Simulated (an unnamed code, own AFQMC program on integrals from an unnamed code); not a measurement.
# SiGeH₂ (triplet): AFQMC on the coupled-cluster ladder at scale of all distances = 1.785, cc-pVDZ

How near does AFQMC come to the top of the ladder for SiGeH₂ (triplet)?

Computed with the unnamed code, Gaussian basis, and an in-house AFQMC program on its integrals; all values are calculated. Level: cc-pVDZ, frozen cores.

The runs, in order: PBE (unrestricted); r2SCAN (unrestricted); PBE0 (unrestricted); B3LYP (unrestricted); wB97M-V (unrestricted); B2PLYP (unrestricted); CCSD(T) on UHF; CCSDT(Q) on UHF; Phaseless AFQMC, CISD trial on UHF.

1 further run of the same task is left out (it didn't finish). Runs told in other sessions of the task aren't counted.

### Step 1. What is computed

The geometry derives from a PBE0/def2-TZVP stationary point (not a proven minimum). All distances are scaled together. No spin-orbit coupling is included. The filled d shell of Ge may be among the frozen orbitals whatever the setting's name suggests.

4 atoms, charge 0, spin multiplicity 3.

Atoms are counted from 1 here; the program's logs count them from 0.

No contacts short enough for the rule that draws bonds.

### Step 2. PBE (unrestricted)

The input, in.yaml:

```yaml
crystal:
  periodic: [false, false, false]
  atoms:
    - {symbol: Si, position_ang: [0.000000, -0.248924, 2.983459]}
    - {symbol: Ge, position_ang: [0.000000, 0.101038, -1.181372]}
    - {symbol: H, position_ang: [0.000000, 2.263234, 3.977492]}
    - {symbol: H, position_ang: [0.000000, -2.608747, -1.970487]}
basis:
  gaussian: {orbitals: cc-pVDZ}
magnetization: {spin_polarized: true, initial_magnetization: 2}
hamiltonian: {xc: {name: PBE}}
output: {orbitals: {seedname: orbitals}}
```

Started as:

```
> dft run in.yaml --threads 1 --pin off --events-out ev --progress --plain --max-ram 1382MiB
```

Output:

```text
Functional definition: PBE
  name "PBE"
  cite "Perdew, Burke & Ernzerhof, Phys. Rev. Lett. 77, 3865 (1996) doi:10.1103/PhysRevLett.77.3865"
  parent pbe
  parameter kappa = 0.804
  parameter beta = 0.06672455060314922
  exchange = pbe_x(kappa = kappa, mu = beta*pi^2/3)
  correlation = pbe_c(beta = beta)
602 factors; integrals over basis functions are off by at most 6.9e-4 eV
mean field evaluation 1: about -64399.9490 eV, gradient 1.8e1 eV
mean field evaluation 2: about -64348.7188 eV, gradient 4.7e1 eV
mean field evaluation 4: about -64380.7129 eV, gradient 3.1e1 eV
mean field evaluation 8: about -64405.5130 eV, gradient 3.6e-1 eV
mean field evaluation 16: about -64405.5203 eV, gradient 3.5e-5 eV
mean field evaluation 32: about -64404.4257 eV, gradient 5.1e0 eV
mean field evaluation 64: about -64404.7013 eV, gradient 3.3e0 eV
mean field evaluation 96: about -64405.2714 eV, gradient 1.1e0 eV
mean field evaluation 128: about -64405.5000 eV, gradient 1.0e0 eV
mean field evaluation 160: about -64404.5687 eV, gradient 1.4e0 eV
mean field -64405.52034498 eV, -2366.8592170482 hartree, gradient 1.2e-5 eV, S^2 2.540160; 16 other end points of the search recorded, 0 dependent functions left out
reference -64405.52038958 eV, -2366.8592186873 hartree; 25, 23 occupied and 30, 32 virtual orbitals, 602 factors
Total energy: -64405.52038958 eV, -2366.8592186873 hartree
```

Wall time 5.5 s (1 thread of AMD EPYC 9R45 (Zen 5), shared host).

From the report: ⟨S²⟩ of the determinant 2.540 (pure triplet: 2.00). The determinant of PBE (⟨S²⟩ 2.54) is far from a pure spin state, so its energy mixes those of several spin states; that is harmless only where they are near-degenerate.

### Step 3. r2SCAN (unrestricted)

Edit in.yaml of step 2 so:

```diff
@@ -10,3 +10,2 @@
 magnetization: {spin_polarized: true, initial_magnetization: 2}
-hamiltonian: {xc: {name: PBE}}
-output: {orbitals: {seedname: orbitals}}
+hamiltonian: {xc: {name: r2SCAN}}
```

The command is unchanged.

Output, shortened:

```text
Functional definition: r2SCAN
  name "r2SCAN"
  cite "Furness, Kaplan, Ning, Perdew & Sun, J. Phys. Chem. Lett. 11, 8208 (2020) doi:10.1021/acs.jpclett.0c02405"
  cite "Furness, Kaplan, Ning, Perdew & Sun, J. Phys. Chem. Lett. 11, 9248 (2020) doi:10.1021/acs.jpclett.0c03077"
  parent r2scan
[...]
602 factors; integrals over basis functions are off by at most 6.9e-4 eV
[...]
mean field -64416.71944034 eV, -2367.2707762120 hartree, gradient 9.5e-6 eV, S^2 3.072284; 20 other end points of the search recorded, 0 dependent functions left out
reference -64416.71945430 eV, -2367.2707767247 hartree; 25, 23 occupied and 30, 32 virtual orbitals, 602 factors
Total energy: -64416.71945430 eV, -2367.2707767247 hartree
```

Run time: 29 s. Hardware: 1 thread of AMD EPYC 9R45 (Zen 5), shared host.

From the report: ⟨S²⟩ of the determinant 3.072 (pure triplet: 2.00). The determinant of r2SCAN (⟨S²⟩ 3.07) is far from a pure spin state, so its energy mixes those of several spin states; that is harmless only where they are near-degenerate.

### Step 4. PBE0 (unrestricted)

Edit in.yaml of step 3 so:

```diff
@@ -10,2 +10,3 @@
 magnetization: {spin_polarized: true, initial_magnetization: 2}
-hamiltonian: {xc: {name: r2SCAN}}
+hamiltonian: {xc: {name: PBE0}}
+output: {orbitals: {seedname: orbitals}}
```

Same command.

Output, shortened:

```text
Functional definition: PBE0
  name "PBE0"
  cite "Adamo & Barone, J. Chem. Phys. 110, 6158 (1999) doi:10.1063/1.478522"
  cite "Perdew, Burke & Ernzerhof, Phys. Rev. Lett. 77, 3865 (1996) doi:10.1103/PhysRevLett.77.3865"
  parent pbe
[...]
602 factors; integrals over basis functions are off by at most 6.9e-4 eV
[...]
mean field -64407.19553245 eV, -2366.9207790523 hartree, gradient 8.9e-6 eV, S^2 3.043896; 17 other end points of the search recorded, 0 dependent functions left out
reference -64407.19556593 eV, -2366.9207802829 hartree; 25, 23 occupied and 30, 32 virtual orbitals, 602 factors
Total energy: -64407.19556593 eV, -2366.9207802829 hartree
```

It took 18 s on 1 thread of AMD EPYC 9R45 (Zen 5), shared host.

From the report: ⟨S²⟩ of the determinant 3.044 (pure triplet: 2.00). The determinant of PBE0 (⟨S²⟩ 3.04) is far from a pure spin state, so its energy mixes those of several spin states; that is harmless only where they are near-degenerate.

### Step 5. B3LYP (unrestricted)

Edit in.yaml of step 4 so:

```diff
@@ -10,3 +10,2 @@
 magnetization: {spin_polarized: true, initial_magnetization: 2}
-hamiltonian: {xc: {name: PBE0}}
-output: {orbitals: {seedname: orbitals}}
+hamiltonian: {xc: {name: B3LYP}}
```

Launched as before.

Output, shortened:

```text
Functional definition: B3LYP
  name "B3LYP"
  cite "Stephens, Devlin, Chabalowski & Frisch, J. Phys. Chem. 98, 11623 (1994) doi:10.1021/j100096a001"
  cite "Becke, Phys. Rev. A 38, 3098 (1988) doi:10.1103/PhysRevA.38.3098"
  cite "Lee, Yang & Parr, Phys. Rev. B 37, 785 (1988) doi:10.1103/PhysRevB.37.785"
  cite "Vosko, Wilk & Nusair, Can. J. Phys. 58, 1200 (1980) doi:10.1139/p80-159"
[...]
602 factors; integrals over basis functions are off by at most 6.9e-4 eV
[...]
mean field -64419.88088665 eV, -2367.3869572209 hartree, gradient 6.5e-6 eV, S^2 2.785844; 17 other end points of the search recorded, 0 dependent functions left out
reference -64419.88116765 eV, -2367.3869675472 hartree; 25, 23 occupied and 30, 32 virtual orbitals, 602 factors
Total energy: -64419.88116765 eV, -2367.3869675472 hartree
```

It took 17 s on 1 thread of AMD EPYC 9R45 (Zen 5), shared host.

From the report: ⟨S²⟩ of the determinant 2.786 (pure triplet: 2.00). The determinant of B3LYP (⟨S²⟩ 2.79) is far from a pure spin state, so its energy mixes those of several spin states; that is harmless only where they are near-degenerate.

### Step 6. wB97M-V (unrestricted)

Edit in.yaml of step 5 so:

```diff
@@ -10,2 +10,3 @@
 magnetization: {spin_polarized: true, initial_magnetization: 2}
-hamiltonian: {xc: {name: B3LYP}}
+hamiltonian: {xc: {name: wB97M-V}}
+output: {orbitals: {seedname: orbitals}}
```

The command is unchanged.

Output, shortened:

```text
Functional definition: wB97M-V
  name "wB97M-V"
  cite "Mardirossian & Head-Gordon, J. Chem. Phys. 144, 214110 (2016) doi:10.1063/1.4952647"
  cite "Becke, J. Chem. Phys. 107, 8554 (1997) doi:10.1063/1.475007"
  cite "Vydrov & Van Voorhis, J. Chem. Phys. 133, 244103 (2010) doi:10.1063/1.3521275"
  # Of w^i u^j: cxij and so on, Table III.
[...]
  gx(w, u) = 1 - cx + cx01*u + cx10*w
  gss(w, u) = css00 + css04*u^4 + css10*w + css20*w^2 + css43*w^4*u^3
  gos(w, u) = cos00 + cos10*w + (cos20 + cos21*u)*w^2 + (cos60 + cos61*u)*w^6
[...]
      + integral(e_c_pw_mod_opposite_spin*gos(b97_w_opposite, b97_u_opposite)) + vv10(b, c)
602 factors; integrals over basis functions are off by at most 6.9e-4 eV
185 factors; integrals over basis functions are off by at most 2.4e-5 eV
[...]
mean field -64413.63032730 eV, -2367.1572534014 hartree, gradient 6.5e-6 eV, S^2 2.995737; 7 other end points of the search recorded, 0 dependent functions left out
reference -64413.63036898 eV, -2367.1572549333 hartree; 25, 23 occupied and 30, 32 virtual orbitals, 602 factors
Total energy: -64413.63036898 eV, -2367.1572549333 hartree
```

It took 36 s on 1 thread of AMD EPYC 9R45 (Zen 5), shared host; peak memory 0.29 GiB.

From the report: ⟨S²⟩ of the determinant 2.996 (pure triplet: 2.00). The determinant of wB97M-V (⟨S²⟩ 3.00) is far from a pure spin state, so its energy mixes those of several spin states; that is harmless only where they are near-degenerate.

### Step 7. B2PLYP (unrestricted)

Edit in.yaml of step 6 so:

```diff
@@ -10,3 +10,3 @@
 magnetization: {spin_polarized: true, initial_magnetization: 2}
-hamiltonian: {xc: {name: wB97M-V}}
-output: {orbitals: {seedname: orbitals}}
+hamiltonian: {xc: {name: B2PLYP}}
+correlation: {electrons: outside_noble_gas}
```

Same command.

Output, shortened:

```text
Functional definition: B2PLYP
  name "B2PLYP"
  cite "Grimme, J. Chem. Phys. 124, 034108 (2006) doi:10.1063/1.2148954"
  cite "Becke, Phys. Rev. A 38, 3098 (1988) doi:10.1103/PhysRevA.38.3098"
  cite "Lee, Yang & Parr, Phys. Rev. B 37, 785 (1988) doi:10.1103/PhysRevB.37.785"
[...]
602 factors; integrals over basis functions are off by at most 6.9e-4 eV
[...]
mean field -64401.92024937 eV, -2366.7269159748 hartree, gradient 1.1e-7 eV, S^2 3.302241; 22 other end points of the search recorded, 0 dependent functions left out
19 core orbitals not correlated: weight in the atoms' cores, before any rotation towards them, 1.000 or more for the frozen orbitals, at most 0.000 for the correlated occupied ones
reference -64401.92042704 eV, -2366.7269225042 hartree; 6, 4 occupied and 30, 32 virtual orbitals, 602 factors
second order -3.57937864 eV of doubles, -0.00000000 eV of singles
Total energy: -64402.88685927 eV, -2366.7624382337 hartree
```

It took 26 s on 1 thread of AMD EPYC 9R45 (Zen 5), shared host.

From the report: ⟨S²⟩ of the determinant 3.302 (pure triplet: 2.00). The determinant of B2PLYP (⟨S²⟩ 3.30) is far from a pure spin state, so its energy mixes those of several spin states; that is harmless only where they are near-degenerate.

### Step 8. CCSD(T) on UHF

Edit in.yaml of step 7 so:

```diff
@@ -10,3 +10,2 @@
 magnetization: {spin_polarized: true, initial_magnetization: 2}
-hamiltonian: {xc: {name: B2PLYP}}
-correlation: {electrons: outside_noble_gas}
+correlation: {method: ccsd_t, electrons: outside_noble_gas, hamiltonian_folder: ham}
```

Same command.

Output, shortened:

```text
Functional definition: HF
  name "HF"
  cite "Fock, Z. Phys. 61, 126 (1930) doi:10.1007/BF01340294"
  parent pbe
[...]
602 factors; integrals over basis functions are off by at most 6.9e-4 eV
[...]
mean field -64359.11845964 eV, -2365.1539792145 hartree, gradient 9.9e-8 eV, S^2 3.672059; 61 other end points of the search recorded, 0 dependent functions left out
determinant -64359.11845964 eV, -2365.1539792145 hartree, with singles and doubles -64362.90412887 eV, -2365.2930999925 hartree
determinant -64359.11712876 eV, -2365.1539303054 hartree, with singles and doubles -64362.90330333 eV, -2365.2930696546 hartree
determinant -64359.03340141 eV, -2365.1508533822 hartree, with singles and doubles -64362.77123533 eV, -2365.2882162452 hartree
determinant -64358.97374010 eV, -2365.1486608696 hartree, with singles and doubles -64362.56738623 eV, -2365.2807249289 hartree
[...]
determinant -64357.95839329 eV, -2365.1113475623 hartree, with singles and doubles -64362.86499750 eV, -2365.2916619414 hartree
determinant -64357.80956886 eV, -2365.1058783655 hartree, with singles and doubles -64362.85946080 eV, -2365.2914584713 hartree
determinant -64357.61960704 eV, -2365.0988973973 hartree, with singles and doubles -64362.71039562 eV, -2365.2859804271 hartree
19 core orbitals not correlated: weight in the atoms' cores, before any rotation towards them, 1.000 or more for the frozen orbitals, at most 0.000 for the correlated occupied ones
reference -64359.11712876 eV, -2365.1539303054 hartree; 6, 4 occupied and 30, 32 virtual orbitals, 602 factors
second order -2.52703124 eV of doubles, -0.00000000 eV of singles
cycle   1  -3.89648761 eV  change    2.7e-6 eV  update   6.2e-6
[...]
cycle   6  -3.89645707 eV  change    3.5e-6 eV  update   1.2e-6
perturbative correction -0.15718255 eV, -0.0057763522 hartree
Total energy: -64363.17076838 eV, -2365.3028988139 hartree
```

It took 39 s on 1 thread of AMD EPYC 9R45 (Zen 5), shared host.

From the report: ⟨S²⟩ of the determinant 3.674 (pure triplet: 2.00); correlation -4.0536 eV; T1 0.075; largest double amplitude 0.17. The determinant of CCSD(T) (⟨S²⟩ 3.67) is far from a pure spin state, so its energy mixes those of several spin states; high orders of coupled cluster remove much of that, low ones don't.

This run also writes the integrals to the folder ham.

### Step 9. CCSDT(Q) on UHF

Edit in.yaml of step 8 so:

```diff
@@ -10,2 +10,2 @@
 magnetization: {spin_polarized: true, initial_magnetization: 2}
-correlation: {method: ccsd_t, electrons: outside_noble_gas, hamiltonian_folder: ham}
+correlation: {method: ccsdt_q, electrons: outside_noble_gas}
```

The command is unchanged.

Output, shortened:

```text
Functional definition: HF
  name "HF"
  cite "Fock, Z. Phys. 61, 126 (1930) doi:10.1007/BF01340294"
  parent pbe
[...]
1017 factors; integrals over basis functions are off by at most 2.4e-7 eV
[...]
mean field -64359.11855701 eV, -2365.1539827926 hartree, gradient 2.4e-6 eV, S^2 3.672066; 62 other end points of the search recorded, 0 dependent functions left out
determinant -64359.11855701 eV, -2365.1539827926 hartree, with singles and doubles -64362.90420875 eV, -2365.2931029281 hartree
determinant -64359.11722782 eV, -2365.1539339458 hartree, with singles and doubles -64362.90338594 eV, -2365.2930726904 hartree
determinant -64359.03349885 eV, -2365.1508569630 hartree, with singles and doubles -64362.77131780 eV, -2365.2882192759 hartree
determinant -64358.97377701 eV, -2365.1486622259 hartree, with singles and doubles -64362.56743163 eV, -2365.2807265972 hartree
[...]
determinant -64357.95845496 eV, -2365.1113498287 hartree, with singles and doubles -64362.86508360 eV, -2365.2916651053 hartree
determinant -64357.80963095 eV, -2365.1058806471 hartree, with singles and doubles -64362.85955465 eV, -2365.2914619203 hartree
determinant -64357.61965734 eV, -2365.0988992460 hartree, with singles and doubles -64362.71042084 eV, -2365.2859813539 hartree
19 core orbitals not correlated: weight in the atoms' cores, before any rotation towards them, 1.000 or more for the frozen orbitals, at most 0.000 for the correlated occupied ones
reference -64359.11722782 eV, -2365.1539339458 hartree; 6, 4 occupied and 30, 32 virtual orbitals, 1017 factors
second order -2.52703822 eV of doubles, -0.00000000 eV of singles
cycle   1  -3.21852928 eV  change   -6.9e-1 eV  update   8.7e-2
[...]
cycle  12  -4.24637404 eV  change   -9.2e-8 eV  update   3.4e-7
perturbative correction -0.02917769 eV, -0.0010722605 hartree
Total energy: -64363.39277955 eV, -2365.3110575738 hartree
```

Wall time 76 s (1 thread of AMD EPYC 9R45 (Zen 5), shared host); peak memory 0.46 GiB.

From the report: ⟨S²⟩ of the determinant 3.674 (pure triplet: 2.00); correlation -4.2756 eV; T1 0.115; largest double amplitude 0.25. The determinant of CCSDT(Q) (⟨S²⟩ 3.67) is far from a pure spin state, so its energy mixes those of several spin states; high orders of coupled cluster remove much of that, low ones don't.

### Step 10. Phaseless AFQMC, CISD trial on UHF

It reads the integrals that the CCSD(T) run on this determinant wrote.

Started as:

```
> afqmc ham --method phaseless --trial cisd --walkers 60 --populations 1 --least-time 40 --time-step 0.005 --steps-per-block 50 --equilibration-blocks 40 --max-blocks 300 --target-error 0.00076 --factor-cut 1e-05 --start spin_pure --seed 8008 --release-times 0.24,0.51,0.99,1.62,2.4 --release-step 0.03 --release-every 4 --taylor-order 6
```

Output:

```text
orbitals 36  electrons 6 4  factors 219 of 602
reference energy -2365.15393031 Eh
CCSD correlation -0.14319122 Eh in 29 cycles, weight of the determinant in the CISD state 0.6816
energy of the start -2365.243400 Eh
 block  time / (1/Eh)  mean weight  energy / Eh
     1     0.250  0.9986  -2365.259063
     2     0.500  0.9987  -2365.269668
     3     0.750  0.9995  -2365.275897
     4     1.000  0.9993  -2365.286838
     5     1.250  1.0003  -2365.290180
     6     1.500  1.0007  -2365.293616
     7     1.750  1.0000  -2365.297258
     8     2.000  0.9995  -2365.298538
     9     2.250  1.0013  -2365.302171
    10     2.500  1.0006  -2365.300567
    13     3.250  1.0004  -2365.307547
    19     4.750  1.0018  -2365.309808
    25     6.250  0.9999  -2365.316872
    31     7.750  0.9985  -2365.307616
    37     9.250  0.9990  -2365.305432
    43    10.750  1.0005  -2365.308033
    49    12.250  1.0009  -2365.312115
    55    13.750  0.9992  -2365.302285
    61    15.250  0.9997  -2365.308060
    67    16.750  0.9994  -2365.307035
    73    18.250  1.0008  -2365.303710
    79    19.750  1.0005  -2365.306837
    85    21.250  1.0004  -2365.304591
    91    22.750  1.0007  -2365.307462
    97    24.250  1.0016  -2365.303279
   103    25.750  1.0003  -2365.307982
   109    27.250  1.0001  -2365.300856
   115    28.750  0.9995  -2365.305099
   121    30.250  1.0019  -2365.300118
   127    31.750  1.0008  -2365.294633
   133    33.250  0.9983  -2365.310560
   139    34.750  0.9991  -2365.317292
   145    36.250  1.0003  -2365.317464
   151    37.750  1.0011  -2365.305397
   157    39.250  1.0013  -2365.311562
   163    40.750  0.9998  -2365.300429
   169    42.250  1.0005  -2365.311710
   175    43.750  1.0019  -2365.304350
   181    45.250  0.9990  -2365.303031
   187    46.750  1.0014  -2365.303768
   193    48.250  0.9985  -2365.307430
   199    49.750  0.9990  -2365.300209
   205    51.250  0.9987  -2365.301055
   211    52.750  0.9962  -2365.308669
   217    54.250  1.0016  -2365.314630
   223    55.750  0.9896  -2365.313291
   229    57.250  1.0000  -2365.310495
   235    58.750  0.9954  -2365.305727
blocks merged  error / Eh  count
     1  0.000382  200
     2  0.000480  100
     4  0.000632  50
     8  0.000739  25
    16  0.001057  12
released: time / (1/Eh)  energy / Eh  error  mean overlap
  0.24  -2365.306528  0.001026  1.0094
  0.51  -2365.306740  0.001043  1.0196
  0.99  -2365.307360  0.001233  1.0365
  1.62  -2365.309140  0.001453  1.0066
  2.40  -2365.309484  0.001362  1.0122
energy -2365.306567 +/- 0.000739 Eh
```

Energy -64363.2706 ± 0.0201 eV. Caveats: constraint bias not in the error. The error still grows with block length (0.0172 to 0.0288 eV), so the bar may be too small.

### Step 11. AFQMC on the ladder

On the UHF determinant, counted from CCSDT(Q) (a yardstick, not exact):

```csv
level,energy (eV),from CCSDT(Q) (kJ/mol),statistical error (kJ/mol)
HF,-64359.1171,+412.5,
MP2,-64361.6442,+168.7,
CCSD,-64363.0136,+36.6,
CCSD(T),-64363.1708,+21.4,
CCSDT(Q),-64363.3928,0.0,
"Phaseless AFQMC, CISD trial, step 0.005, 60 walkers",-64363.2706,+11.8,1.9
```

The functionals' totals stand on their own zeros and serve differences with other points: PBE -64405.520 eV; r2SCAN -64416.719 eV; PBE0 -64407.196 eV; B3LYP -64419.881 eV; wB97M-V -64413.630 eV; B2PLYP -64402.887 eV.

### Step 12. Results

| quantity | value |
| --- | --- |
| CCSD(T) on UHF from CCSDT(Q) | +21.4 kJ/mol |
| Phaseless AFQMC, CISD trial on UHF from CCSDT(Q) | +11.8 ± 1.9 kJ/mol |

**Reading.** On UHF the phaseless walk with the CISD trial lies +11.8 kJ/mol from CCSDT(Q), 6 times its error bar. Error bars are statistical and leave out the constraint, the time step and what remains of the start.
